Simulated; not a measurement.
# Al₂O₃: a line through an energy map

How does the energy of Al2O3 (R3m, No. 160; 5 atoms in the cell) vary with lattice constant c, at lattice constant a (and b) = 2.893 Å?

Method: DFT PBE, scalar-relativistic, plane waves, PAW.

16 further runs of the same task are left out: 16 set aside as unsound or not needed.

### 1 The system as given

Symmetry: R3m, No. 160, trigonal system. Conventional cell: a = 3.034 Å, b = 3.034 Å, c = 17.505 Å, α = 90.00°, β = 90.00°, γ = 120.00°. Al (site symmetry 3m) has 6 O at 1.98 to 2.01 Å as nearest neighbours. Al (site symmetry 3m) is surrounded by 5 O at 1.75 to 1.98 Å. O (site symmetry 3m) is surrounded by 3 Al at 1.75 Å. O (site symmetry 3m) has 4 Al at 1.94 to 2.01 Å as nearest neighbours. Around O (site symmetry 3m) lie 4 Al at 1.98 Å.

Structure file:

```xyz
5
Lattice="1.5172 0.8760 5.8351 -1.5172 0.8760 5.8351 0.0000 -1.7519 5.8351" Properties=species:S:1:pos:R:3 pbc="T T T"
Al    0.0000    0.0000   14.1274
Al    0.0000    0.0000    5.3702
O     0.0000    0.0000   17.0123
O     0.0000    0.0000    7.3152
O     0.0000    0.0000    3.3869
```

It goes back to an entry of the Materials Project, which need not be the stable form.

This cell was relaxed beforehand with the same method: volume 9.31 Å³/atom, gap on the mesh 4.01 eV.

### 2 The scan

The energy is mapped over the lattice constants a and c of the conventional cell.

The axes are (1) lattice constant a (and b): 7 values from 2.822 to 3.247 Å; (2) lattice constant c: 7 values from 16.11 to 18.91 Å.

Nothing else is relaxed (fractional coordinates fixed). Energies count from the relaxed crystal. Points are written as (first, second).

### 3 Grid point (2.893 Å, 16.11 Å)

input.yaml

```yaml
crystal:
  lattice:
    - [1.4464, 0.8350794294, 5.3683333333]
    - [-1.4464, 0.8350794294, 5.3683333333]
    - [0.0, -1.6701588587, 5.3683333333]
  atoms:
    - { symbol: Al, position: [0.807029466, 0.807029466, 0.807029466] }
    - { symbol: Al, position: [0.3067749884, 0.3067749884, 0.3067749884] }
    - { symbol: O, position: [0.97183284, 0.97183284, 0.97183284] }
    - { symbol: O, position: [0.4178835505, 0.4178835505, 0.4178835505] }
    - { symbol: O, position: [0.1934781351, 0.1934781351, 0.1934781351] }
basis:
  ecutwfc: 520.0
kpoints:
  mp_grid: { grid: [9, 9, 9] }
hamiltonian:
  xc: pbe
  pseudopotentials: { kind: paw, paw: { folder: soft_1 } }
scf:
  occupations: { method: gaussian, width: 0.05 }
output:
  forces: true
  stress: true
  eigenvalues: true
```

Launch:

```sh
dft run input.yaml --threads 1 --pin off --max-ram 2048MiB --backend cpu --events-out ev --progress --plain --runs-dir out
```

The program printed (excerpt; [...] marks lines left out):

```text
Warning: RAYON_NUM_THREADS=1 ignored (pool sized by the plan → 1); use --threads N
[...]
Pseudopotentials: kind: paw
Pseudopotential: Al, paw, valence charge 3, recommended cutoff 420 eV (normal), <dir>
Pseudopotential: O, paw, valence charge 6, recommended cutoff 420 eV (normal), <dir>
Functional definition: PBE
[...]
Crystal: 5 atoms, lattice volume = 38.905 Å³
Basis set: ecut = 520 eV, 1045 PW (Γ), FFT grids on a1−a3, a2−a3, a3, exchange–correlation on 48×48×90 points (8 copies of the dense FFT grid, shifted against one another)
Bands: 17, of which v1, the nominal top of the filled ones, is band 12 counted from 1 (11 counted from 0)
Symmetry: 6 space group operations
Space group: R3m (ITA 160), of the structure as read, at distance tolerance 3.4e-5 Å
k-points: 85 of 729 (time reversal used)
[...]
SCF iter   1: F=—  HF=-2786.073258 eV  |F-HF|=—  |Δ(HF+E_count)|=         —  Δρ=1.65e-1  dr2=9.31e0  ethr=3.10e-3  ⟨swp⟩=6.1  Hψ=8209  notcnv=0
[...]
SCF iter   7: F=-2783.267714 eV  HF=-2783.267714 eV  |F-HF|=7.27e-10  |Δ(HF+E_count)|=   9.21e-8  Δρ=1.47e-5  dr2=5.12e-8  ethr=4.17e-10  ⟨swp⟩=3.9  Hψ=7082  notcnv=0
[...]
SCF converged after 7 iterations
Free energy (F): -2783.267714 eV
[...]
E sigma→0 (E₀):  -2783.267714 eV
Fermi energy:    12.625947 eV
[...]
--- Forces (eV/Å), atoms counted from 1 ---
  atom   1  Al     0.00000000     0.00000000     0.09986587
  atom   2  Al     0.00000000    -0.00000000    -0.23066177
  atom   3  O      0.00000000    -0.00000000    -0.04188350
  atom   4  O      0.00000000     0.00000000     0.06536050
  atom   5  O      0.00000000     0.00000000     0.10730943
[...]
--- Stress (GPa, compression-positive) ---
       50.389466       0.000000       0.000000
        0.000000      50.389466       0.000000
        0.000000       0.000000      59.259295
  P = ⅓ Tr σ = 53.3461 GPa (533.461 kbar)
--- Band table (eV; the first three rows and the last of 85) ---
  k-point 0: bands = ["-11.0296", "-8.8259", "-7.7757", "4.2332", "4.9976", "5.7533", "5.7533", "7.2777", "7.2777", "8.4863", "8.4863", "9.9005", "15.3514", "18.2967", "18.9897", "23.3252"]
[...]
```

Run time: 6.8 s. Hardware: 1 thread of Intel Xeon Platinum 8259CL at 2.50GHz (Skylake/Cascade Lake), shared host; peak memory 0.42 GiB.

That is 223 meV/atom from the zero.

### 4 The run at (2.893 Å, 16.57 Å)

Changes to input.yaml since step 3:

```diff
@@ -2,5 +2,5 @@
   lattice:
-    - [1.4464, 0.8350794294, 5.3683333333]
-    - [-1.4464, 0.8350794294, 5.3683333333]
-    - [0.0, -1.6701588587, 5.3683333333]
+    - [1.4464, 0.8350794294, 5.5239333333]
+    - [-1.4464, 0.8350794294, 5.5239333333]
+    - [0.0, -1.6701588587, 5.5239333333]
   atoms:
```

Launch:

```sh
dft run input.yaml --threads 1 --pin off --max-ram 2048MiB --backend cpu --events-out ev --progress --plain --runs-dir out
```

The program printed (excerpt; [...] marks lines left out):

```text
Warning: RAYON_NUM_THREADS=1 ignored (pool sized by the plan → 1); use --threads N
[...]
[... 4 set-up lines as earlier in the session ...]
[...]
Crystal: 5 atoms, lattice volume = 40.033 Å³
Basis set: ecut = 520 eV, 1071 PW (Γ), FFT grids on a1−a3, a2−a3, a3, exchange–correlation on 48×48×90 points (8 copies of the dense FFT grid, shifted against one another)
Bands: 17, of which v1, the nominal top of the filled ones, is band 12 counted from 1 (11 counted from 0)
[... 2 set-up lines as earlier in the session ...]
k-points: 85 of 729 (time reversal used)
[...]
SCF converged after 8 iterations
Free energy (F): -2783.615073 eV
[...]
E sigma→0 (E₀):  -2783.615073 eV
Fermi energy:    12.100024 eV
[...]
--- Forces (eV/Å), atoms counted from 1 ---
  atom   1  Al    -0.00000000    -0.00000000    -0.01959378
  atom   2  Al     0.00000000    -0.00000000    -0.08640450
  atom   3  O     -0.00000000    -0.00000000    -0.03225492
  atom   4  O     -0.00000000    -0.00000000    -0.24636701
  atom   5  O      0.00000000     0.00000000     0.38464538
[...]
--- Stress (GPa, compression-positive) ---
       44.500679       0.000000       0.000000
        0.000000      44.500679      -0.000000
        0.000000      -0.000000      39.986469
  P = ⅓ Tr σ = 42.9959 GPa (429.959 kbar)
--- Band table (eV; the first three rows and the last of 85) ---
  k-point 0: bands = ["-11.2873", "-9.2664", "-8.0510", "3.9239", "4.5119", "5.2355", "5.2355", "7.1157", "7.1157", "8.2144", "8.2144", "9.4331", "14.7670", "17.8140", "18.3193", "22.8899"]
[...]
```

Wall time 9.5 s (1 thread of Intel Xeon Platinum 8259CL at 2.50GHz (Skylake/Cascade Lake), shared host); peak memory 0.39 GiB.

Energy on the map's scale: 153 meV/atom.

### 5 Variant: lower_state_search standard

Changes to input.yaml since step 4:

```diff
@@ -20,5 +20,6 @@
   occupations: { method: gaussian, width: 0.05 }
+  lower_state_search: standard
 output:
   forces: true
+  eigenvalues: true
   stress: true
-  eigenvalues: true
```

Launch:

```sh
dft run input.yaml --threads 1 --pin off --max-ram 2048MiB --backend cpu --events-out ev --progress --plain --runs-dir out
```

The program printed (excerpt; [...] marks lines left out):

```text
Warning: RAYON_NUM_THREADS=1 ignored (pool sized by the plan → 1); use --threads N
[...]
[... 4 set-up lines as earlier in the session ...]
[...]
Crystal: 5 atoms, lattice volume = 40.033 Å³
Basis set: ecut = 520 eV, 1071 PW (Γ), FFT grids on a1−a3, a2−a3, a3, exchange–correlation on 48×48×90 points (8 copies of the dense FFT grid, shifted against one another)
Bands: 17, of which v1, the nominal top of the filled ones, is band 12 counted from 1 (11 counted from 0)
[... 2 set-up lines as earlier in the session ...]
k-points: 85 of 729 (time reversal used)
[...]
SCF converged after 8 iterations
Free energy (F): -2783.615073 eV
[...]
E sigma→0 (E₀):  -2783.615073 eV
Fermi energy:    12.100024 eV
[...]
--- Forces (eV/Å), atoms counted from 1 ---
  atom   1  Al    -0.00000000    -0.00000000    -0.01959378
  atom   2  Al     0.00000000    -0.00000000    -0.08640450
  atom   3  O     -0.00000000    -0.00000000    -0.03225492
  atom   4  O     -0.00000000    -0.00000000    -0.24636701
  atom   5  O      0.00000000     0.00000000     0.38464538
[...]
--- Stress (GPa, compression-positive) ---
       44.500679       0.000000       0.000000
        0.000000      44.500679      -0.000000
        0.000000      -0.000000      39.986469
  P = ⅓ Tr σ = 42.9959 GPa (429.959 kbar)
--- Band table (eV; the first three rows and the last of 85) ---
  k-point 0: bands = ["-11.2873", "-9.2664", "-8.0510", "3.9239", "4.5119", "5.2355", "5.2355", "7.1157", "7.1157", "8.2144", "8.2144", "9.4331", "14.7670", "17.8140", "18.3193", "22.8899"]
[...]
```

Run time: 11 s. Hardware: 1 thread of Intel Xeon Platinum 8259CL at 2.50GHz (Skylake/Cascade Lake), shared host; peak memory 0.42 GiB.

```csv
run,ending,energy change,pressure (GPa),gap (eV),force (eV/Å),cycles,time
step 4,converged,0,43.0,5.33,0.38,8,9.5 s
variant,converged,0.0 meV/atom,43.0,5.33,0.38,8,11 s
```

The changed input (search for lower states) leaves the energy the same to the digits printed.

### 6 Grid point (2.893 Å, 17.04 Å)

Changes to input.yaml since step 4:

```diff
@@ -2,5 +2,5 @@
   lattice:
-    - [1.4464, 0.8350794294, 5.5239333333]
-    - [-1.4464, 0.8350794294, 5.5239333333]
-    - [0.0, -1.6701588587, 5.5239333333]
+    - [1.4464, 0.8350794294, 5.6795333333]
+    - [-1.4464, 0.8350794294, 5.6795333333]
+    - [0.0, -1.6701588587, 5.6795333333]
   atoms:
```

Launch:

```sh
dft run input.yaml --threads 1 --pin off --max-ram 2048MiB --backend cpu --events-out ev --progress --plain --runs-dir out
```

The program printed (excerpt; [...] marks lines left out):

```text
Warning: RAYON_NUM_THREADS=1 ignored (pool sized by the plan → 1); use --threads N
[...]
[... 4 set-up lines as earlier in the session ...]
[...]
Crystal: 5 atoms, lattice volume = 41.160 Å³
Basis set: ecut = 520 eV, 1143 PW (Γ), FFT grids on a1−a3, a2−a3, a3, exchange–correlation on 48×48×90 points (8 copies of the dense FFT grid, shifted against one another)
Bands: 17, of which v1, the nominal top of the filled ones, is band 12 counted from 1 (11 counted from 0)
[... 1 set-up line as earlier in the session ...]
Space group: R3m (ITA 160), of the structure as read, at distance tolerance 3.5e-5 Å
k-points: 85 of 729 (time reversal used)
[...]
SCF converged after 8 iterations
Free energy (F): -2783.837449 eV
[...]
E sigma→0 (E₀):  -2783.837449 eV
Fermi energy:    11.577806 eV
[...]
--- Forces (eV/Å), atoms counted from 1 ---
  atom   1  Al    -0.00000000    -0.00000000    -0.11587051
  atom   2  Al     0.00000000     0.00000000     0.03043850
  atom   3  O     -0.00000000    -0.00000000    -0.02865355
  atom   4  O     -0.00000000    -0.00000000    -0.39642751
  atom   5  O      0.00000000     0.00000000     0.51054493
[...]
--- Stress (GPa, compression-positive) ---
       39.569119       0.000000       0.000000
        0.000000      39.569119      -0.000000
        0.000000      -0.000000      23.644125
  P = ⅓ Tr σ = 34.2608 GPa (342.608 kbar)
--- Band table (eV; the first three rows and the last of 85) ---
  k-point 0: bands = ["-11.5862", "-9.6465", "-8.3013", "3.6378", "4.0386", "4.7090", "4.7090", "6.9714", "6.9714", "7.9752", "7.9752", "8.9791", "14.1765", "17.3787", "17.6882", "22.4440"]
[...]
```

Wall time 8.3 s (1 thread of Intel Xeon Platinum 8259CL at 2.50GHz (Skylake/Cascade Lake), shared host); peak memory 0.42 GiB.

That is 109 meV/atom from the zero.

### 7 Point (2.893 Å, 17.51 Å)

Changes to input.yaml since step 6:

```diff
@@ -2,5 +2,5 @@
   lattice:
-    - [1.4464, 0.8350794294, 5.6795333333]
-    - [-1.4464, 0.8350794294, 5.6795333333]
-    - [0.0, -1.6701588587, 5.6795333333]
+    - [1.4464, 0.8350794294, 5.8351300435]
+    - [-1.4464, 0.8350794294, 5.8351300435]
+    - [0.0, -1.6701588587, 5.8351300435]
   atoms:
```

Launch:

```sh
dft run input.yaml --threads 1 --pin off --max-ram 2048MiB --backend cpu --events-out ev --progress --plain --runs-dir out
```

The program printed (excerpt; [...] marks lines left out):

```text
[...]
SCF converged after 7 iterations
Free energy (F): -2783.953527 eV
[...]
E sigma→0 (E₀):  -2783.953527 eV
Fermi energy:    11.060202 eV
[...]
--- Forces (eV/Å), atoms counted from 1 ---
  atom   1  Al     0.00000000    -0.00000000    -0.19174290
  atom   2  Al     0.00000000     0.00000000     0.12514770
  atom   3  O      0.00000000    -0.00000000    -0.02965611
  atom   4  O      0.00000000    -0.00000000    -0.42448263
  atom   5  O      0.00000000     0.00000000     0.52073858
[...]
--- Stress (GPa, compression-positive) ---
       35.462123       0.000000       0.000000
        0.000000      35.462123      -0.000000
        0.000000      -0.000000       9.703797
  P = ⅓ Tr σ = 26.8760 GPa (268.760 kbar)
--- Band table (eV; the first three rows and the last of 85) ---
  k-point 0: bands = ["-11.9355", "-9.9582", "-8.5289", "3.3722", "3.5755", "4.1772", "4.1772", "6.8434", "6.8434", "7.7649", "7.7649", "8.5407", "13.5797", "16.9624", "17.1153", "21.9873"]
[...]
```

Run time: 8.5 s. Hardware: 1 thread of Intel Xeon Platinum 8259CL at 2.50GHz (Skylake/Cascade Lake), shared host; peak memory 0.42 GiB.

Energy on the map's scale: 86 meV/atom.

### 8 Grid point (2.893 Å, 17.97 Å)

Changes to input.yaml since step 7:

```diff
@@ -2,5 +2,5 @@
   lattice:
-    - [1.4464, 0.8350794294, 5.8351300435]
-    - [-1.4464, 0.8350794294, 5.8351300435]
-    - [0.0, -1.6701588587, 5.8351300435]
+    - [1.4464, 0.8350794294, 5.9907333333]
+    - [-1.4464, 0.8350794294, 5.9907333333]
+    - [0.0, -1.6701588587, 5.9907333333]
   atoms:
```

Launch:

```sh
dft run input.yaml --threads 1 --pin off --max-ram 2048MiB --backend cpu --events-out ev --progress --plain --runs-dir out
```

The program printed (excerpt; [...] marks lines left out):

```text
[...]
SCF converged after 8 iterations
Free energy (F): -2783.978726 eV
[...]
E sigma→0 (E₀):  -2783.978726 eV
Fermi energy:    10.549154 eV
[...]
--- Forces (eV/Å), atoms counted from 1 ---
  atom   1  Al     0.00000000    -0.00000000    -0.24988237
  atom   2  Al     0.00000000     0.00000000     0.20210312
  atom   3  O      0.00000000    -0.00000000    -0.03386432
  atom   4  O      0.00000000    -0.00000000    -0.36103701
  atom   5  O      0.00000000     0.00000000     0.44270077
[...]
--- Stress (GPa, compression-positive) ---
       32.065322       0.000000       0.000000
        0.000000      32.065322      -0.000000
        0.000000      -0.000000      -2.241618
  P = ⅓ Tr σ = 20.6297 GPa (206.297 kbar)
--- Band table (eV; the first three rows and the last of 85) ---
  k-point 0: bands = ["-12.3333", "-10.2028", "-8.7356", "3.1139", "3.1320", "3.6437", "3.6437", "6.7309", "6.7309", "7.5807", "7.5807", "8.1205", "12.9778", "16.4685", "16.6875", "21.5160"]
[...]
```

Wall time 7.4 s (1 thread of Intel Xeon Platinum 8259CL at 2.50GHz (Skylake/Cascade Lake), shared host); peak memory 0.43 GiB.

That is 81 meV/atom from the zero.

### 9 The run at (2.893 Å, 18.44 Å)

Changes to input.yaml since step 8:

```diff
@@ -2,5 +2,5 @@
   lattice:
-    - [1.4464, 0.8350794294, 5.9907333333]
-    - [-1.4464, 0.8350794294, 5.9907333333]
-    - [0.0, -1.6701588587, 5.9907333333]
+    - [1.4464, 0.8350794294, 6.1463333333]
+    - [-1.4464, 0.8350794294, 6.1463333333]
+    - [0.0, -1.6701588587, 6.1463333333]
   atoms:
```

Launch:

```sh
dft run input.yaml --threads 1 --pin off --max-ram 2048MiB --backend cpu --events-out ev --progress --plain --runs-dir out
```

The program printed (excerpt; [...] marks lines left out):

```text
[...]
SCF converged after 8 iterations
Free energy (F): -2783.925884 eV
[...]
E sigma→0 (E₀):  -2783.925884 eV
Fermi energy:    10.046174 eV
[...]
--- Forces (eV/Å), atoms counted from 1 ---
  atom   1  Al     0.00000000    -0.00000000    -0.29344128
  atom   2  Al     0.00000000     0.00000000     0.26485748
  atom   3  O      0.00000000    -0.00000000    -0.04040391
  atom   4  O      0.00000000    -0.00000000    -0.22925088
  atom   5  O      0.00000000     0.00000000     0.29826074
[...]
--- Stress (GPa, compression-positive) ---
       29.274942       0.000000       0.000000
        0.000000      29.274942      -0.000000
        0.000000      -0.000000     -12.518611
  P = ⅓ Tr σ = 15.3438 GPa (153.438 kbar)
--- Band table (eV; the first three rows and the last of 85) ---
  k-point 0: bands = ["-12.7702", "-10.3912", "-8.9235", "2.6699", "2.8963", "3.1106", "3.1106", "6.6319", "6.6319", "7.4189", "7.4189", "7.7198", "12.3725", "15.9394", "16.3516", "20.6158"]
[...]
```

Wall time 7.8 s (1 thread of Intel Xeon Platinum 8259CL at 2.50GHz (Skylake/Cascade Lake), shared host); peak memory 0.43 GiB.

Energy on the map's scale: 91 meV/atom.

(Part 1 of 2 ends here.)
